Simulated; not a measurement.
# C2H4SSi: a spread of methods and bases

Aim: run C2H4SSi under a spread of inputs, and see what each costs and gives.

Computed with an electronic-structure code, Gaussian basis. Level: the settings change from run to run.

## Step 1: The molecule

The geometry comes from an earlier relaxation with PBE0-D4 in a triple-zeta def2 set; it is a stationary point, not always the lowest conformer.

8 atoms, charge 0, spin multiplicity 1.

Atoms are counted from 1 here; the program's logs count them from 0.

Bond lengths: C1–C2 1.204 Å, C1–H5 1.064 Å, C2–S3 1.681 Å, S3–Si4 2.155 Å, Si4–H6 1.481 Å, Si4–H7 1.481 Å, Si4–H8 1.484 Å. Angles: C2–C1–H5 179.9°, C1–C2–S3 178.5°, C2–S3–Si4 96.2°, S3–Si4–H6 109.8°, S3–Si4–H7 109.8°, S3–Si4–H8 104.6°, H6–Si4–H7 110.4°, H6–Si4–H8 111.0°, H7–Si4–H8 111.0°.

## Step 2: revPBE0/def2-TZVPD

Set apart from the defaults: atoms shaken by 0.03 Å, a grid of angular degree 23, D3(BJ) with three-body dispersion.

The input, in.yaml:

```yaml
crystal:
  periodic: [false, false, false]
  atoms:
    - {symbol: C, position_ang: [2.011093, 1.103019, 0.016028]}
    - {symbol: C, position_ang: [1.406942, 0.161474, 0.385724]}
    - {symbol: S, position_ang: [0.453209, -1.176714, 0.895479]}
    - {symbol: Si, position_ang: [-1.349781, -0.622909, -0.141249]}
    - {symbol: H, position_ang: [2.652206, 1.933689, -0.274110]}
    - {symbol: H, position_ang: [-1.851751, 0.707915, 0.388678]}
    - {symbol: H, position_ang: [-1.135131, -0.503030, -1.590846]}
    - {symbol: H, position_ang: [-2.255348, -1.688496, 0.181005]}
basis:
  gaussian: {orbitals: def2-TZVPD, final_grid: {core_spheres: 8, valence_spheres: 7, degree: 23}}
hamiltonian: {xc: {name: revPBE0}, dispersion: d3bjatm}
output: {forces: true}
```

Command:

```console
$ dft run in.yaml --threads 2 --pin off --events-out ev --progress --plain --max-ram 4352MiB
```

Log, shortened:

```text
Functional definition: revPBE0
  name "revPBE0"
  cite "Zhang & Yang, Phys. Rev. Lett. 80, 890 (1998) doi:10.1103/PhysRevLett.80.890"
  cite "Adamo & Barone, J. Chem. Phys. 110, 6158 (1999) doi:10.1063/1.478522"
  cite "Perdew, Burke & Ernzerhof, Phys. Rev. Lett. 77, 3865 (1996) doi:10.1103/PhysRevLett.77.3865"
[...]
1163 factors; their error is unknown
[...]
mean field -20847.54724563 eV, -766.1332303020 hartree, gradient 1.2e-5 eV, S^2 0.000000; 0 other end points of the search recorded, 0 dependent functions left out
[...]
reference -20847.54729729 eV, -766.1332322002 hartree; 23, 23 occupied and 176, 176 virtual orbitals, 1163 factors
Total energy: -20847.95795099 eV, -766.1483234454 hartree
Atom 0 at     2.011093     1.103019     0.016028 Å, force     2.376722     3.077745    -1.080349 eV/Å
Atom 1 at     1.406942     0.161474     0.385724 Å, force    -2.325075    -3.064216     1.122698 eV/Å
Atom 2 at     0.453209    -1.176714     0.895479 Å, force     0.626099     0.612933    -0.252093 eV/Å
Atom 3 at    -1.349781    -0.622909    -0.141249 Å, force     0.330317     1.327046     0.229201 eV/Å
Atom 4 at     2.652206     1.933689    -0.274110 Å, force    -0.627432    -0.660110     0.185370 eV/Å
Atom 5 at    -1.851751     0.707915     0.388678 Å, force     0.171884    -0.522613    -0.178778 eV/Å
Atom 6 at    -1.135131    -0.503030    -1.590846 Å, force     0.095791    -0.055240    -0.214595 eV/Å
Atom 7 at    -2.255348    -1.688496     0.181005 Å, force    -0.648306    -0.715546     0.188546 eV/Å
Dipole moment:    -0.162379     0.092066    -0.139426 e Å
```

Wall time 5.5 s (2 threads of Arm Neoverse V1, shared host); peak memory 0.45 GiB.

Largest force 4.036 eV/Å, dipole 1.12 D.

## Step 3: SVWN5/def2-TZVP

Set apart from the defaults: density fitting with cc-pVTZ-jkfit, finite nuclei.

The input, in.yaml:

```yaml
crystal:
  periodic: [false, false, false]
  atoms:
    - {symbol: C, position_ang: [2.057261, 1.117593, 0.061528]}
    - {symbol: C, position_ang: [1.392362, 0.167774, 0.387945]}
    - {symbol: S, position_ang: [0.498418, -1.173926, 0.865310]}
    - {symbol: Si, position_ang: [-1.325018, -0.606223, -0.132703]}
    - {symbol: H, position_ang: [2.646286, 1.955975, -0.225797]}
    - {symbol: H, position_ang: [-1.810822, 0.686152, 0.404281]}
    - {symbol: H, position_ang: [-1.088749, -0.503642, -1.591550]}
    - {symbol: H, position_ang: [-2.277738, -1.701005, 0.175286]}
basis:
  gaussian: {orbitals: def2-TZVP, fitting: {mean_field: cc-pVTZ-jkfit}, nuclear_model: gaussian}
hamiltonian: {xc: {name: SVWN5}}
output: {forces: true}
```

The command is unchanged.

Log, shortened:

```text
Functional definition: SVWN5
  name "SVWN5"
  cite "Dirac, Proc. Camb. Phil. Soc. 26, 376 (1930) doi:10.1017/S0305004100016108"
  cite "Slater, Phys. Rev. 81, 385 (1951) doi:10.1103/PhysRev.81.385"
  cite "Vosko, Wilk & Nusair, Can. J. Phys. 58, 1200 (1980) doi:10.1139/p80-159"
[...]
520 factors; integrals over basis functions are off by at most 3.9e-1 eV
[...]
mean field -20763.17105727 eV, -763.0324625717 hartree, gradient 2.0e-5 eV, S^2 0.000000; 0 other end points of the search recorded, 0 dependent functions left out
[...]
reference -20763.17109554 eV, -763.0324639781 hartree; 23, 23 occupied and 137, 137 virtual orbitals, 520 factors
Total energy: -20763.17109554 eV, -763.0324639781 hartree
Atom 0 at     2.057261     1.117593     0.061528 Å, force     0.178726     0.253407    -0.086527 eV/Å
Atom 1 at     1.392362     0.167774     0.387945 Å, force    -0.630621    -0.833790     0.269512 eV/Å
Atom 2 at     0.498418    -1.173926     0.865310 Å, force     0.095033     0.277624    -0.131344 eV/Å
Atom 3 at    -1.325018    -0.606223    -0.132703 Å, force     0.243254    -0.036939     0.109963 eV/Å
Atom 4 at     2.646286     1.955975    -0.225797 Å, force     0.218918     0.307687    -0.104452 eV/Å
Atom 5 at    -1.810822     0.686152     0.404281 Å, force    -0.049753     0.160050     0.075383 eV/Å
Atom 6 at    -1.088749    -0.503642    -1.591550 Å, force     0.042125     0.008544    -0.178688 eV/Å
Atom 7 at    -2.277738    -1.701005     0.175286 Å, force    -0.097681    -0.136585     0.046152 eV/Å
Dipole moment:    -0.191655     0.083170    -0.118929 e Å
```

Run time: 1.3 s. Hardware: 2 threads of Arm Neoverse V1, shared host.

Largest force 1.080 eV/Å, dipole 1.15 D.

## Step 4: wB97X/def2-SVPD

Options: atoms shaken by 0.08 Å, high accuracy.

The input, in.yaml:

```yaml
crystal:
  periodic: [false, false, false]
  atoms:
    - {symbol: C, position_ang: [1.986706, 1.049397, -0.040823]}
    - {symbol: C, position_ang: [1.560266, 0.175815, 0.373416]}
    - {symbol: S, position_ang: [0.479164, -1.267995, 0.820530]}
    - {symbol: Si, position_ang: [-1.334832, -0.756679, -0.344536]}
    - {symbol: H, position_ang: [2.745716, 2.011766, -0.209845]}
    - {symbol: H, position_ang: [-1.722495, 0.615730, 0.520119]}
    - {symbol: H, position_ang: [-1.122884, -0.564251, -1.475004]}
    - {symbol: H, position_ang: [-2.181492, -1.635394, 0.172332]}
basis:
  gaussian: {orbitals: def2-SVPD}
hamiltonian: {xc: {name: wB97X}}
accuracy: high
output: {forces: true}
```

Launched as before.

Log, shortened:

```text
Functional definition: wB97X
  name "wB97X"
  cite "Chai & Head-Gordon, J. Chem. Phys. 128, 084106 (2008) doi:10.1063/1.2834918"
  cite "Becke, J. Chem. Phys. 107, 8554 (1997) doi:10.1063/1.475007"
[...]
  # The coefficients of nought are those of the uniform gas.
[...]
      + exact_x_lr(omega)
[...]
      + integral(e_c_pw_opposite_spin*poly(b97_u_opposite, 1, cos1, cos2, cos3, cos4))
2385 factors; integrals over basis functions are off by at most 3.7e-9 eV
542 factors; integrals over basis functions are off by at most 1.8e-9 eV
[...]
mean field -20837.35588991 eV, -765.7587048872 hartree, gradient 5.4e-8 eV, S^2 0.000000; 0 other end points of the search recorded, 0 dependent functions left out
[...]
reference -20837.35588543 eV, -765.7587047223 hartree; 23, 23 occupied and 100, 100 virtual orbitals, 2385 factors
Total energy: -20837.35588543 eV, -765.7587047223 hartree
Atom 0 at     1.986706     1.049397    -0.040823 Å, force    14.426477    24.915943    -9.731860 eV/Å
Atom 1 at     1.560266     0.175815     0.373416 Å, force   -13.652214   -23.935299     9.988886 eV/Å
Atom 2 at     0.479164    -1.267995     0.820530 Å, force     1.736624     1.839895    -0.895921 eV/Å
Atom 3 at    -1.334832    -0.756679    -0.344536 Å, force     0.913649     3.297294    13.012209 eV/Å
Atom 4 at     2.745716     2.011766    -0.209845 Å, force    -2.871789    -3.122186     0.134839 eV/Å
Atom 5 at    -1.722495     0.615730     0.520119 Å, force     0.273017    -1.544149    -1.604285 eV/Å
Atom 6 at    -1.122884    -0.564251    -1.475004 Å, force     1.971924     1.709588   -11.898350 eV/Å
Atom 7 at    -2.181492    -1.635394     0.172332 Å, force    -2.797687    -3.161085     0.994481 eV/Å
Dipole moment:    -0.252048     0.080927    -0.364569 e Å
```

Wall time 31 s (2 threads of Arm Neoverse V1, shared host); peak memory 0.76 GiB.

Largest force 30.391 eV/Å, dipole 2.16 D.

## Step 5: r2SCAN/def2-SVPD

This run has atoms shaken by 0.15 Å, rVV10 dispersion, the search for lower states set to full.

The input, in.yaml:

```yaml
crystal:
  periodic: [false, false, false]
  atoms:
    - {symbol: C, position_ang: [2.158103, 1.093547, 0.141949]}
    - {symbol: C, position_ang: [1.371001, 0.228088, 0.675048]}
    - {symbol: S, position_ang: [0.500521, -1.378331, 1.211371]}
    - {symbol: Si, position_ang: [-1.365705, -0.642100, -0.178278]}
    - {symbol: H, position_ang: [2.907515, 1.649626, -0.027039]}
    - {symbol: H, position_ang: [-1.965991, 0.663835, 0.505987]}
    - {symbol: H, position_ang: [-0.883109, -0.525815, -1.397910]}
    - {symbol: H, position_ang: [-2.436397, -1.829297, 0.381830]}
basis:
  gaussian: {orbitals: def2-SVPD}
hamiltonian: {xc: {name: r2SCAN}, dispersion: rvv10}
scf: {lower_state_search: full}
output: {forces: true}
```

Same command.

Log, shortened:

```text
Functional definition: r2SCAN+rVV10
  name "r2SCAN+rVV10"
  cite "Furness, Kaplan, Ning, Perdew & Sun, J. Phys. Chem. Lett. 11, 8208 (2020) doi:10.1021/acs.jpclett.0c02405"
  cite "Furness, Kaplan, Ning, Perdew & Sun, J. Phys. Chem. Lett. 11, 9248 (2020) doi:10.1021/acs.jpclett.0c03077"
  cite "Vydrov & Van Voorhis, J. Chem. Phys. 133, 244103 (2010) doi:10.1063/1.3521275"
  cite "Sabatini, Gorni & de Gironcoli, Phys. Rev. B 87, 041108(R) (2013) doi:10.1103/PhysRevB.87.041108"
  cite "Ning et al., Phys. Rev. B 106, 075422 (2022) doi:10.1103/PhysRevB.106.075422"
  parent "r2scan"
[...]
1092 factors; their error is unknown
[...]
mean field -20835.95781880 eV, -765.7073267215 hartree, gradient 1.3e-5 eV, S^2 0.000000; 0 other end points of the search recorded, 0 dependent functions left out
[...]
reference -20835.95783644 eV, -765.7073273698 hartree; 23, 23 occupied and 100, 100 virtual orbitals, 1092 factors
Total energy: -20835.95783644 eV, -765.7073273698 hartree
Atom 0 at     2.158103     1.093547     0.141949 Å, force    -8.832426    -8.254109     3.975196 eV/Å
Atom 1 at     1.371001     0.228088     0.675048 Å, force     2.130976     0.448974    -1.365358 eV/Å
Atom 2 at     0.500521    -1.378331     1.211371 Å, force    -0.095906     4.053340    -2.318736 eV/Å
Atom 3 at    -1.365705    -0.642100    -0.178278 Å, force    -2.183355    -1.496238     7.763122 eV/Å
Atom 4 at     2.907515     1.649626    -0.027039 Å, force     5.464659     4.625144    -1.543755 eV/Å
Atom 5 at    -1.965991     0.663835     0.505987 Å, force     0.777866    -1.093972    -0.895587 eV/Å
Atom 6 at    -0.883109    -0.525815    -1.397910 Å, force     1.349790     0.227263    -4.216652 eV/Å
Atom 7 at    -2.436397    -1.829297     0.381830 Å, force     1.388396     1.489599    -1.398231 eV/Å
Dipole moment:    -0.307041     0.033597    -0.339131 e Å
```

Run time: 8 s. Hardware: 2 threads of Arm Neoverse V1, shared host.

Largest force 12.726 eV/Å, dipole 2.20 D.

## Step 6: r2SCAN0/cc-pVTZ

Options: unrestricted orbitals, atoms shaken by 0.03 Å, density fitting with def2-universal-jkfit, D3(BJ) dispersion, the search for lower states set to off.

The input, in.yaml:

```yaml
crystal:
  periodic: [false, false, false]
  atoms:
    - {symbol: C, position_ang: [2.109641, 1.096871, 0.091767]}
    - {symbol: C, position_ang: [1.447776, 0.195897, 0.389387]}
    - {symbol: S, position_ang: [0.466909, -1.147276, 0.887592]}
    - {symbol: Si, position_ang: [-1.320556, -0.622519, -0.147579]}
    - {symbol: H, position_ang: [2.603752, 1.936656, -0.258490]}
    - {symbol: H, position_ang: [-1.873988, 0.695619, 0.409895]}
    - {symbol: H, position_ang: [-1.089672, -0.507957, -1.458688]}
    - {symbol: H, position_ang: [-2.301321, -1.734507, 0.182956]}
basis:
  gaussian: {orbitals: cc-pVTZ, fitting: {mean_field: def2-universal-jkfit}}
magnetization: {spin_polarized: true, initial_magnetization: 0}
hamiltonian: {xc: {name: r2SCAN0}, dispersion: d3bj}
scf: {lower_state_search: off}
```

Same command.

Log, shortened:

```text
Warning: the engine holds no damping parameters fitted to this dispersion correction and functional, so the run takes those fitted to r2scan0 beside the three-body term, which d3bj leaves out (hamiltonian.dispersion, under Limitations)
Functional definition: r2SCAN0
  name "r2SCAN0"
  cite "Bursch, Neugebauer, Ehlert & Grimme, J. Chem. Phys. 156, 134105 (2022) doi:10.1063/5.0086040"
  cite "Furness, Kaplan, Ning, Perdew & Sun, J. Phys. Chem. Lett. 11, 8208 (2020) doi:10.1021/acs.jpclett.0c02405"
  cite "Furness, Kaplan, Ning, Perdew & Sun, J. Phys. Chem. Lett. 11, 9248 (2020) doi:10.1021/acs.jpclett.0c03077"
  parent r2scan
[...]
478 factors; integrals over basis functions are off by at most 1.1e0 eV
[...]
mean field -20848.20182026 eV, -766.1572854759 hartree, gradient 4.2e-6 eV, S^2 0.000000; 0 other end points of the search recorded, 0 dependent functions left out
reference -20848.20183069 eV, -766.1572858590 hartree; 23, 23 occupied and 161, 161 virtual orbitals, 478 factors
Total energy: -20848.26545240 eV, -766.1596239137 hartree
Checks for a lower state left out: stability, starts, cluster_reference, orbital_swaps, neighbouring_geometries, increment
```

It took 6 s on 2 threads of Arm Neoverse V1, shared host; peak memory 0.26 GiB.

⟨S²⟩ 0.000.

[end of part 1 of 2]
